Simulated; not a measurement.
# Nb2O5: one candidate structure, part 3 of 4

Aim: relax Nb2O5 from this start, structure reported for this formula (C2/c, No. 15), and see where it ends.

DFT r2SCAN, scalar-relativistic, plane waves, PAW.

## (4) The relaxation

The input, input.yaml:

```yaml
crystal:
  lattice:
    - [6.3981187804, -2.4471459736, 0.0]
    - [6.3981187804, 2.4471459736, 0.0]
    - [-1.3982532428, 0.0, 5.4014288939]
  atoms:
    - { symbol: Nb, position: [0.3824860781, 0.8981643001, 0.2511446817] }
    - { symbol: Nb, position: [0.1018356999, 0.6175139219, 0.2488553183] }
    - { symbol: Nb, position: [0.6175139219, 0.1018356999, 0.7488553183] }
    - { symbol: Nb, position: [0.8981643001, 0.3824860781, 0.7511446817] }
    - { symbol: O, position: [0.4447509073, 0.3352107692, 0.0263720686] }
    - { symbol: O, position: [0.6647892308, 0.5552490927, 0.4736279314] }
    - { symbol: O, position: [0.5552490927, 0.6647892308, 0.9736279314] }
    - { symbol: O, position: [0.3352107692, 0.4447509073, 0.5263720686] }
    - { symbol: O, position: [0.7247679074, 0.8646110135, 0.3721061783] }
    - { symbol: O, position: [0.1353889865, 0.2752320926, 0.1278938217] }
    - { symbol: O, position: [0.2752320926, 0.1353889865, 0.6278938217] }
    - { symbol: O, position: [0.8646110135, 0.7247679074, 0.8721061783] }
    - { symbol: O, position: [0.1057184807, 0.8942815193, 0.25] }
    - { symbol: O, position: [0.8942815193, 0.1057184807, 0.75] }
basis:
  ecutwfc: 500
kpoints:
  mp_grid: { grid: [6, 6, 4] }
hamiltonian:
  xc: r2scan
scf:
  occupations: { method: gaussian, width: 0.02 }
output:
  forces: true
  stress: true
  eigenvalues: true
relax:
  adjacent_minimum: "off"
  f_tol: 0.01
  max_steps: 80
  cell: { stress_tol: 0.05 }
```

Started as:

```console
dft run input.yaml --threads 1 --pin off --max-ram 3072MiB --backend cpu --events-out ev --progress --plain --runs-dir out
```

Output:

```text
Warning: RAYON_NUM_THREADS=1 ignored (pool sized by the plan → 1); use --threads N
Engine: dft, aarch64-unknown-linux-gnu
Pseudopotentials: kind: paw
Pseudopotential: Nb, paw, valence charge 13, recommended cutoff 500 eV (meta_gga), Nb.paw
Pseudopotential: O, paw, valence charge 6, recommended cutoff 500 eV (meta_gga), O.paw
Functional definition: r2SCAN
  parameter k0 = 0.174
  parameter k1 = 0.065
  parameter a1 = 4.9479
  exchange = r2scan_x(k0 = k0, k1 = k1, a1 = a1)
  correlation = r2scan_c
Crystal: 14 atoms, lattice volume = 169.142 Å³
Basis set: ecut = 500 eV, 4309 PW (Γ), exchange–correlation on 200×200×180 points (64 copies of the dense FFT grid, shifted against one another)
Bands: 70, of which v1, the nominal top of the filled ones, is band 56 counted from 1 (55 counted from 0)
Symmetry: 4 space group operations
Space group: C2/c (ITA 15), of the structure as read, at distance tolerance 5.5e-5 Å
k-points: 47 of 144
Non-local potential: Nb, projectors of the file, l = 0: 3, l = 1: 2, l = 2: 2, l = 3: 1
Non-local potential: O, projectors of the file, l = 0: 2, l = 1: 2, l = 2: 1
PAW form: soft (Blöchl's): semilocal exchange-correlation on the pseudo side does not see the compensation charge
PAW frozen core: Nb, regenerated for the run's functional (the file was generated under x = pbe(κ = 0.804, μ = 0.2195149727645171), c = pbe(β = 0.06672455060314922))
PAW frozen core: O, regenerated for the run's functional (the file was generated under x = pbe(κ = 0.804, μ = 0.2195149727645171), c = pbe(β = 0.06672455060314922))
PAW one-centre angular grid: Nb, 590 points (default); XC on 160 Gauss nodes
PAW one-centre angular grid: O, 302 points (default); XC on 160 Gauss nodes
Initial density: superposition of atomic densities (neutral atoms: chi_scale 0, normalization atom), corrected by the library's trained network
Initial wavefunctions: pseudopotential atomic-orbital guess
Functional: x = r2scan, c = r2scan; τ floored in thin density (d = 2e-4 eV/Å³)
SCF iter   1: F=—  HF=-23954.812321 eV  |F-HF|=—  |Δ(HF+E_count)|=         —  Δρ=1.79e-2  dr2=7.07e-1  dr2_τ=1.03e0  ethr=1.77e-3  ⟨swp⟩=6.1  Hψ=11782  notcnv=0  defer=84
preconditioner: auto → Resta (q_TF=auto, 2.547 Å⁻¹)  ε∞=5.8  [insulator: Δε(μ)=3.453 eV  Ē_g=11.619 eV  σ=0.020 eV  W_gap=1.00  n_scr=40 (ndim 8)  ℏωp=25.5 eV  f_vac=0.045  D(μ)=0.00/eV (n_scr^D=0)  ε∞_Penn≈5.8]
SCF iter   2: F=—  HF=-23954.798852 eV  |F-HF|=—  |Δ(HF+E_count)|=   1.35e-2  Δρ=8.43e-3  dr2=4.32e-2  dr2_τ=4.43e-2  ethr=6.31e-4  ⟨swp⟩=2.5  Hψ=5625  notcnv=0  defer=360
SCF iter   3: F=—  HF=-23954.795436 eV  |F-HF|=—  |Δ(HF+E_count)|=   3.42e-3  Δρ=3.54e-3  dr2=1.20e-2  dr2_τ=1.14e-3  ethr=3.85e-5  ⟨swp⟩=2.0  Hψ=5104  notcnv=0  defer=360
SCF iter   4: F=—  HF=-23954.794811 eV  |F-HF|=—  |Δ(HF+E_count)|=   6.25e-4  Δρ=1.53e-3  dr2=2.56e-3  dr2_τ=3.06e-4  ethr=1.07e-5  ⟨swp⟩=2.0  Hψ=4622  notcnv=0  defer=360
SCF iter   5: F=—  HF=-23954.794606 eV  |F-HF|=—  |Δ(HF+E_count)|=   2.05e-4  Δρ=3.60e-4  dr2=1.50e-4  dr2_τ=2.36e-5  ethr=2.29e-6  ⟨swp⟩=2.0  Hψ=4332  notcnv=0  defer=360
SCF iter   6: F=—  HF=-23954.794671 eV  |F-HF|=—  |Δ(HF+E_count)|=   6.55e-5  Δρ=8.64e-5  dr2=2.22e-5  dr2_τ=1.57e-6  ethr=1.34e-7  ⟨swp⟩=2.9  Hψ=5713  notcnv=0  defer=360
SCF iter   7: F=—  HF=-23954.794791 eV  |F-HF|=—  |Δ(HF+E_count)|=   1.20e-4  Δρ=4.69e-5  dr2=3.41e-6  dr2_τ=4.50e-7  ethr=1.98e-8  ⟨swp⟩=2.0  Hψ=4522  notcnv=0  defer=360
SCF iter   8: F=—  HF=-23954.794791 eV  |F-HF|=—  |Δ(HF+E_count)|=   1.19e-7  Δρ=2.05e-5  dr2=8.01e-7  dr2_τ=1.18e-7  ethr=3.05e-9  ⟨swp⟩=2.0  Hψ=4776  notcnv=0  defer=360
SCF iter   9: F=-23954.794791 eV  HF=-23954.794791 eV  |F-HF|=1.28e-8  |Δ(HF+E_count)|=   1.87e-8  Δρ=3.43e-6  dr2=2.33e-8  dr2_τ=2.25e-9  ethr=8.93e-11  ⟨swp⟩=9.0  Hψ=14479  notcnv=0
SCF 1 converged in 9 iterations: F = -23954.794791 eV  dr2 = 2.33e-8
relax step   1: F+E_penalty+E_count = -23954.79479075 eV  Δ(F+E_penalty+E_count) = +0.000e0 eV  max|allowed force component| = 2.025e-2 eV/Å  Δτ_max = 0.0000 Å  P = -0.098 GPa  Ω = 169.142 Å³  (9 SCF iters, dr2 threshold 1.00e-7 eV, accepted)
Crystal: 14 atoms, lattice volume = 169.030 Å³
Basis set: ecut = 500 eV, 4301 PW (Γ), exchange–correlation on 200×200×180 points (64 copies of the dense FFT grid, shifted against one another)
Initial density: handed on by an earlier stage of this run
Initial wavefunctions: those handed on with the density
iter 1 solved again at ethr=5.87e-8 eV; its pass at ethr=3.10e-3 eV (dr2=6.57e-5 eV) is discarded
SCF iter   1: F=—  HF=-23954.794709 eV  |F-HF|=—  |Δ(HF+E_count)|=         —  Δρ=2.42e-4  dr2=5.87e-5  dr2_τ=1.07e-3  ethr=5.87e-8  ⟨swp⟩=2.2  Hψ=12353  notcnv=0
preconditioner: auto → Resta (q_TF=auto, 2.547 Å⁻¹)  ε∞=6.1  [insulator: Δε(μ)=3.106 eV  Ē_g=11.356 eV  σ=0.020 eV  W_gap=1.00  n_scr=40 (ndim 8)  ℏωp=25.5 eV  f_vac=0.045  D(μ)=0.00/eV (n_scr^D=0)  ε∞_Penn≈6.1]
SCF iter   2: F=—  HF=-23954.794870 eV  |F-HF|=—  |Δ(HF+E_count)|=   1.60e-4  Δρ=1.29e-4  dr2=1.81e-5  dr2_τ=2.93e-6  ethr=5.24e-8  ⟨swp⟩=2.0  Hψ=5922  notcnv=0
SCF iter   3: F=—  HF=-23954.794984 eV  |F-HF|=—  |Δ(HF+E_count)|=   1.14e-4  Δρ=5.20e-5  dr2=4.13e-6  dr2_τ=8.06e-7  ethr=1.61e-8  ⟨swp⟩=2.9  Hψ=5580  notcnv=0
SCF iter   4: F=—  HF=-23954.794984 eV  |F-HF|=—  |Δ(HF+E_count)|=   1.31e-7  Δρ=1.62e-5  dr2=2.94e-7  dr2_τ=4.87e-8  ethr=3.69e-9  ⟨swp⟩=2.0  Hψ=4925  notcnv=0
SCF iter   5: F=—  HF=-23954.794984 eV  |F-HF|=—  |Δ(HF+E_count)|=   8.52e-8  Δρ=5.90e-6  dr2=5.10e-8  dr2_τ=6.41e-9  ethr=4.55e-11  ⟨swp⟩=9.1  Hψ=13937  notcnv=0
SCF iter   6: F=-23954.794984 eV  HF=-23954.794984 eV  |F-HF|=1.10e-8  |Δ(HF+E_count)|=   1.67e-8  Δρ=3.26e-6  dr2=1.69e-8  dr2_τ=2.50e-9  ethr=4.55e-11  ⟨swp⟩=4.0  Hψ=10204  notcnv=0
SCF 2 converged in 6 iterations: F = -23954.794984 eV  dr2 = 1.69e-8
relax step   2: F+E_penalty+E_count = -23954.79498401 eV  Δ(F+E_penalty+E_count) = -1.933e-4 eV  max|allowed force component| = 1.085e-2 eV/Å  Δτ_max = 0.0015 Å  P = +0.008 GPa  Ω = 169.030 Å³  energy of the carried Pulay correction = +7.319e-5 eV  (6 SCF iters, dr2 threshold 5.10e-8 eV, accepted)
Basis set: ecut = 500 eV, 4305 PW (Γ), exchange–correlation on 200×200×180 points (64 copies of the dense FFT grid, shifted against one another)
iter 1 solved again at ethr=3.18e-9 eV; its pass at ethr=3.10e-3 eV (dr2=3.56e-6 eV) is discarded
SCF iter   1: F=—  HF=-23954.794981 eV  |F-HF|=—  |Δ(HF+E_count)|=         —  Δρ=6.73e-5  dr2=4.15e-6  dr2_τ=8.90e-5  ethr=3.18e-9  ⟨swp⟩=3.0  Hψ=13006  notcnv=0
preconditioner: auto → Resta (q_TF=auto, 2.547 Å⁻¹)  ε∞=6.1  [insulator: Δε(μ)=3.105 eV  Ē_g=11.356 eV  σ=0.020 eV  W_gap=1.00  n_scr=40 (ndim 8)  ℏωp=25.5 eV  f_vac=0.045  D(μ)=0.00/eV (n_scr^D=0)  ε∞_Penn≈6.1]
SCF iter   2: F=—  HF=-23954.795006 eV  |F-HF|=—  |Δ(HF+E_count)|=   2.53e-5  Δρ=3.96e-5  dr2=1.25e-6  dr2_τ=2.02e-7  ethr=3.18e-9  ⟨swp⟩=2.0  Hψ=5922  notcnv=0
SCF iter   3: F=—  HF=-23954.795006 eV  |F-HF|=—  |Δ(HF+E_count)|=   2.00e-7  Δρ=1.62e-5  dr2=3.59e-7  dr2_τ=8.54e-8  ethr=1.12e-9  ⟨swp⟩=2.0  Hψ=5151  notcnv=0
SCF iter   4: F=—  HF=-23954.795006 eV  |F-HF|=—  |Δ(HF+E_count)|=   2.47e-8  Δρ=4.34e-6  dr2=1.74e-8  dr2_τ=4.02e-9  ethr=3.21e-10  ⟨swp⟩=2.1  Hψ=4982  notcnv=0
SCF iter   5: F=-23954.795006 eV  HF=-23954.795006 eV  |F-HF|=8.33e-10  |Δ(HF+E_count)|=   8.97e-9  Δρ=1.74e-6  dr2=3.28e-9  dr2_τ=4.26e-10  ethr=6.58e-12  ⟨swp⟩=7.9  Hψ=13191  notcnv=0
SCF 3 converged in 5 iterations: F = -23954.795006 eV  dr2 = 3.28e-9
relax step   3: F+E_penalty+E_count = -23954.79500633 eV  Δ(F+E_penalty+E_count) = -2.232e-5 eV  max|allowed force component| = 6.957e-3 eV/Å  Δτ_max = 0.0004 Å  P = +0.011 GPa  Ω = 169.030 Å³  energy of the carried Pulay correction = +7.335e-5 eV  (5 SCF iters, dr2 threshold 7.36e-9 eV, accepted)
Initial wavefunctions: pseudopotential atomic-orbital guess (no wavefunctions were taken with the density)
iter 1 solved again at ethr=7.82e-8 eV; its pass at ethr=3.10e-3 eV (dr2=8.76e-5 eV) is discarded
SCF iter   1: F=—  HF=-23954.794804 eV  |F-HF|=—  |Δ(HF+E_count)|=         —  Δρ=1.86e-5  dr2=1.47e-8  dr2_τ=1.28e-8  ethr=7.82e-8  ⟨swp⟩=3.9  Hψ=22659  notcnv=0
eigensolver tolerance schedule: the retry pair's looser diagonalisation over-reported the residual by 5960.05 of it (diagonalisation noise at 0.18 of the residual, at the tolerance the schedule requests for it); recorded, not acted on — ethr = c·dr2/N_el stays at c = 1.0e-1
SCF iter   2: F=—  HF=-23954.794923 eV  |F-HF|=—  |Δ(HF+E_count)|=   1.19e-4  Δρ=9.41e-6  dr2=4.28e-9  dr2_τ=7.73e-8  ethr=1.31e-11  ⟨swp⟩=3.0  Hψ=6587  notcnv=0
SCF iter   3: F=—  HF=-23954.794923 eV  |F-HF|=—  |Δ(HF+E_count)|=   3.17e-7  Δρ=9.46e-7  dr2=8.88e-10  dr2_τ=6.62e-10  ethr=3.82e-12  ⟨swp⟩=2.0  Hψ=5170  notcnv=0
SCF iter   4: F=-23954.794923 eV  HF=-23954.794923 eV  |F-HF|=1.16e-10  |Δ(HF+E_count)|=   1.13e-9  Δρ=2.96e-7  dr2=8.47e-11  dr2_τ=5.33e-11  ethr=1.00e-12  ⟨swp⟩=2.8  Hψ=12360  notcnv=0
SCF 4 converged in 4 iterations: F = -23954.794923 eV  dr2 = 8.47e-11
relax step   4: F+E_penalty+E_count = -23954.79492310 eV  Δ(F+E_penalty+E_count) = +8.323e-5 eV  max|allowed force component| = 6.963e-3 eV/Å  Δτ_max = 0.0000 Å  P = +0.012 GPa  Ω = 169.030 Å³  stress off target by 2.24e-2 GPa  SCF on the basis re-selected at this cell (its energy is not comparable with the rows above)  (4 SCF iters)
basis re-selected at this cell: Δ(F+E_penalty+E_count) = +8.323e-5 eV, ΔP = +0.000 GPa vs the last step (what re-selecting the basis moved, of the pressure what is left beyond the Pulay correction that the steps carried, after the strain that the cell walked since its last selection, with what the two solves' SCF thresholds leave and, on support functions, any second-order correction that the steps lacked; it is no measure of the basis error at this ecutwfc). This SCF's stress stands 2.24e-2 GPa from its target on what of the cell is left free (relax.cell.stress_tol is 5.00e-2 GPa) and its largest allowed force component is 6.96e-3 eV/Å (relax.f_tol is 1.00e-2 eV/Å): within both
SCF converged after 4 iterations
Free energy (F): -23954.794923 eV
Harris-Foulkes:  -23954.794923 eV  (|F-HF|=1.16e-10)
Internal energy: -23954.794923 eV  (E = F + TS)
E sigma→0 (E₀):  -23954.794923 eV
Fermi energy:    9.445701 eV
--- Per-component energies (eV) ---
  E_band       = -828.693021
  E_kinetic    = 3330.699833
  E_local      = -7548.930360  (includes V_loc(G=0)·N_el)
  E_nonlocal   = 928.597856
  E_hartree    = 2563.946284
  E_xc         = -1412.677559
  E_vxc        = -2002.516274  (∫ρ·V_xc dr)
  E_paw        = -13952.835855  (= ΣΔE_a)
  E_vpaw       = -791.493941  (= ΣTr[D̂ρ^β])
  E_aug_tail   = 0.010096  (compensation charges beyond the density's cutoff)
  E_vtau       = 127.047058  (kinetic-family band-sum trace: ∫τ·v_τ [+ j·A + Jᵃ·Aᵃ] dr)
  E_ewald      = -7862.516086
  E_core_change = -1.089132  (= ΣΔE_core)
  E_smearing   = -0.000000  (= −TS)
  E_closure    = 0.000000  (closes the sum)
  Σ components = -23954.794923   (vs F -23954.794923, Δ=0.00e0)
--- Forces (eV/Å), atoms counted from 1 ---
  atom   1  Nb     0.00392319    -0.00696322     0.00326420
  atom   2  Nb    -0.00392319    -0.00696322    -0.00326420
  atom   3  Nb    -0.00392319     0.00696322    -0.00326420
  atom   4  Nb     0.00392319     0.00696322     0.00326420
  atom   5  O      0.00049827     0.00112408     0.00281664
  atom   6  O     -0.00049827     0.00112408    -0.00281664
  atom   7  O     -0.00049827    -0.00112408    -0.00281664
  atom   8  O      0.00049827    -0.00112408     0.00281664
  atom   9  O     -0.00386253     0.00441484     0.00120335
  atom  10  O      0.00386253     0.00441484    -0.00120335
  atom  11  O      0.00386253    -0.00441484    -0.00120335
  atom  12  O     -0.00386253    -0.00441484     0.00120335
  atom  13  O      0.00000000     0.00321052    -0.00000000
  atom  14  O      0.00000000    -0.00321052     0.00000000
  max |Σ_I F_I| component: 8.67e-19 eV/Å
--- Stress (GPa, compression-positive) ---
        0.000208       0.000000      -0.001496
        0.000000       0.012673       0.000000
       -0.001500       0.000000       0.022345
  P = ⅓ Tr σ = 0.0117 GPa (0.117 kbar)
--- Band table (eV; the first three rows and the last of 47) ---
  k-point 0: bands = ["-48.3796", "-48.3608", "-48.3598", "-48.3558", "-24.0599", "-24.0277", "-24.0197", "-24.0062", "-23.9312", "-23.8562", "-23.7538", "-23.7087", "-23.7018", "-23.6888", "-23.6688", "-23.6408", "-10.6106", "-9.9699", "-9.8974", "-9.7309", "-9.3687", "-9.2529", "-8.9858", "-8.8029", "-8.7098", "-8.7069", "2.6478", "2.6762", "3.0025", "3.1799", "3.4386", "3.4529", "3.4798", "3.7154", "3.9150", "4.4747", "4.5314", "4.6947", "4.7568", "5.5168", "5.6047", "5.7189", "6.1066", "6.1066", "6.2953", "6.3217", "6.4004", "6.4641", "6.6594", "6.6899", "6.9106", "7.1474", "7.1724", "7.3044", "7.4683", "7.8932", "11.5543", "11.5587", "12.0014", "12.0394", "12.1480", "12.3467", "12.6203", "12.8502", "13.0126", "13.2010", "13.8516", "14.1852", "14.9283", "15.3380"]
  k-point 1: bands = ["-48.3771", "-48.3636", "-48.3597", "-48.3556", "-24.0357", "-24.0093", "-24.0056", "-23.9803", "-23.9329", "-23.8751", "-23.7730", "-23.7477", "-23.7074", "-23.7005", "-23.6623", "-23.6416", "-10.4426", "-9.9141", "-9.7574", "-9.6349", "-9.3368", "-9.2773", "-9.1016", "-8.9457", "-8.8715", "-8.8407", "2.8083", "2.8775", "3.0202", "3.1472", "3.4534", "3.6863", "3.7613", "4.0969", "4.1117", "4.3888", "4.3993", "4.7231", "4.7892", "5.1034", "5.1282", "5.5971", "5.8042", "6.0298", "6.0993", "6.3252", "6.4152", "6.4420", "6.5041", "6.6897", "6.8159", "7.1625", "7.2328", "7.3818", "7.3977", "7.8285", "11.5973", "11.7332", "11.9362", "12.0417", "12.2204", "12.5131", "12.6197", "13.0050", "13.2904", "13.3549", "13.7008", "13.9325", "15.1089", "15.6327"]
  k-point 2: bands = ["-48.3707", "-48.3707", "-48.3573", "-48.3573", "-24.0008", "-24.0008", "-23.9620", "-23.9620", "-23.9202", "-23.9202", "-23.7908", "-23.7908", "-23.7165", "-23.7165", "-23.6494", "-23.6494", "-10.0672", "-10.0672", "-9.5171", "-9.5171", "-9.2120", "-9.2120", "-9.1990", "-9.1990", "-9.1090", "-9.1090", "3.0142", "3.0142", "3.1756", "3.1756", "3.8253", "3.8253", "3.9787", "3.9787", "4.1973", "4.1973", "4.6537", "4.6537", "4.9798", "4.9798", "5.2916", "5.2916", "5.4973", "5.4973", "5.8006", "5.8006", "6.2911", "6.2911", "6.6113", "6.6113", "7.1051", "7.1051", "7.3207", "7.3207", "7.6132", "7.6132", "11.7073", "11.7073", "12.0102", "12.0102", "12.4914", "12.4914", "13.1318", "13.1318", "13.3187", "13.3187", "13.6035", "13.6035", "15.3527", "15.3527"]
  k-point 46: bands = ["-48.3676", "-48.3676", "-48.3604", "-48.3604", "-23.9965", "-23.9965", "-23.9610", "-23.9610", "-23.8560", "-23.8560", "-23.7857", "-23.7857", "-23.7555", "-23.7555", "-23.6884", "-23.6884", "-9.8802", "-9.8802", "-9.6329", "-9.6329", "-9.3522", "-9.3522", "-9.1623", "-9.1623", "-9.0749", "-9.0749", "2.7325", "2.7325", "3.3281", "3.3281", "3.6771", "3.6771", "4.0325", "4.0325", "4.3003", "4.3003", "4.7607", "4.7607", "4.8523", "4.8523", "5.2694", "5.2694", "5.8069", "5.8069", "5.9540", "5.9540", "6.2600", "6.2600", "6.4742", "6.4742", "7.0307", "7.0307", "7.4389", "7.4389", "7.6179", "7.6179", "11.0774", "11.0774", "12.2055", "12.2055", "12.5528", "12.5528", "13.2160", "13.2160", "13.4079", "13.4079", "13.8371", "13.8371", "14.8190", "14.8190"]
--- Relaxed structure (3 steps of the walk, 3 accepted, 1 SCFs on fresh bases) ---
  F+E_penalty+E_count = -23954.79492310 eV   max|allowed force component| = 6.963e-3 eV/Å   (the final SCF, on the basis selected at the relaxed cell)
  cell:  # Å, volume = 169.0295 Å³
    - [6.398280764012329, -2.446495968686041, -0.0018132147837573818]
    - [6.398280764012329, 2.446495968686041, -0.0018132147837573818]
    - [-1.3998193976619182, 0.0, 5.399539177216016]
  atoms:
    - { symbol: Nb, position: [0.38244592225687807, 0.8981110529241946, 0.2510563863181998] }
    - { symbol: Nb, position: [0.10188894707580536, 0.6175540777431219, 0.24894361368180004] }
    - { symbol: Nb, position: [0.6175540777431219, 0.10188894707580536, 0.7489436136818] }
    - { symbol: Nb, position: [0.8981110529241946, 0.382445922256878, 0.7510563863181998] }
    - { symbol: O, position: [0.444705123094122, 0.33544834212891916, 0.026505513617268796] }
    - { symbol: O, position: [0.6645516578710808, 0.5552948769058779, 0.47349448638273106] }
    - { symbol: O, position: [0.555294876905878, 0.664551657871081, 0.9734944863827311] }
    - { symbol: O, position: [0.3354483421289191, 0.4447051230941221, 0.5265055136172687] }
    - { symbol: O, position: [0.7246100432697486, 0.8645007011810004, 0.3719823916193373] }
    - { symbol: O, position: [0.13549929881899966, 0.2753899567302513, 0.12801760838066256] }
    - { symbol: O, position: [0.27538995673025135, 0.13549929881899966, 0.6280176083806625] }
    - { symbol: O, position: [0.8645007011810003, 0.7246100432697488, 0.8719823916193375] }
    - { symbol: O, position: [0.10575389823030723, 0.8942461017696928, 0.24999999999999997] }
    - { symbol: O, position: [0.8942461017696929, 0.10575389823030718, 0.7499999999999999] }
```

Run time: 4 min. Hardware: 1 thread of Arm Neoverse V2, shared host; peak memory 1.2 GiB.

Relaxation path:

```
step  energy from step 1 (eV/cell)  largest force component (eV/Å)  pressure (GPa)  volume (Å³)
   1                        0.0000                          0.0203           -0.10       169.14
   2                       -0.0002                          0.0109            0.01       169.03
   3                       -0.0002                          0.0070            0.01       169.03
   4                       -0.0001                          0.0070            0.01       169.03
```

Step 1 is the start. Step 4 repeats the geometry before it on a plane-wave basis chosen anew for that cell, so its energy need not be comparable with the rows above.

Lengths and angles in the start's conventional setting:

|  | before | after | change |
| --- | --- | --- | --- |
| a (Å) | 12.796 | 12.797 | 0.0 % |
| b (Å) | 4.894 | 4.893 | 0.0 % |
| c (Å) | 5.579 | 5.578 | 0.0 % |
| β (°) | 104.51 | 104.55 | 0.0 % |
| volume (Å³/atom) | 12.08 | 12.07 | -0.1 % |
| shortest distance (Å) | 1.799 | 1.798 | 0.0 % |
| space group (0.01 Å) | C2/c | C2/c | same |

Forces and stress were held to the start's 4 operations: a distortion of lower symmetry was not tested.

(Continued in part 4 of 4.)
